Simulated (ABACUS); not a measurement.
## NaHF2 under changes of volume

One of the cells (11.976 Å³/atom); the others are scaled copies at fixed shape and fractional positions:

```
Na F H
1.0
     1.73700    1.00286    4.58333
    -1.73700    1.00286    4.58333
     0.00000   -2.00571    4.58333
Na F H
1 2 1
Cartesian
  0.0000 0.0000 0.0000
  0.0000 0.0000 8.0080
  0.0000 0.0000 5.7420
  0.0000 0.0000 6.8750
```

| Property | Result |
| --- | --- |
| Program | ABACUS 3.10.1 |
| Functional | PBE |
| Potentials or basis | PseudoDojo NC SR 0.4.1 PBE standard |
| Cutoff | 1211 eV |
| Density cutoff | 4844 eV |
| Basis | plane waves |
| k mesh | 9 × 9 × 9 |
| Occupations | fermi-dirac, width 0.05 eV |
| Spin | no spin polarisation |

| volume (Å³/atom) | energy over the lowest point (meV/atom) | pressure (GPa) | gap on the mesh (eV) | largest force (eV/Å) |
| --- | --- | --- | --- | --- |
| 11.257 | 18.04 | 5.6 | 7.23 | 0.745 |
| 11.497 | ? | ? | ? | ? |
| 11.736 | 5.53 | 2.9 | 7.07 | 0.379 |
| 11.976 | 2.10 | 1.7 | 6.99 | 0.212 |
| 12.216 | 0.31 | 0.7 | 6.92 | 0.054 |
| 12.455 | 0.00 | -0.3 | 6.84 | 0.094 |
| 12.695 | 1.04 | -1.1 | 6.77 | 0.234 |

Problem. What does the run at 11.497 Å³/atom give?

Solution. Energy over the lowest point 10.78 meV/atom; pressure 4.1 GPa; gap on the mesh 7.15 eV; largest force 0.556 eV/Å.

Worked out: A Birch-Murnaghan fit of order 3 (a polynomial in V^(-2/3)) to the other rows has its minimum at 12.39 Å³/atom with B0 = V·E''(V) = 48 GPa and B' = 4.2 at fixed shape and positions, which overstates the stiffness. It gives 10.77 meV/atom at 11.497 Å³/atom, against the run's 10.78, and -dE/dV = 4.2 GPa, against 4.1. A straight line through the other rows of the gap, of slope -3.83 eV per unit of ln V, gives 7.15 eV, against the run's 7.15.

Energies are extrapolated to zero smearing.

Caveats: an odd mesh through Γ misses points on the zone boundary, where band edges often lie.

Run times: 7 timed runs behind this (PBE equation of state; inputs of 4 atoms) took 87 s to 1.7 min of wall time each (median 98 s), on 4 MPI ranks of Intel Xeon Platinum 8259CL (Skylake/Cascade Lake). Launch command: `OMP_NUM_THREADS=1 mpirun -np 4 abacus > log`. The hosts were shared with other jobs, which can slow a run.
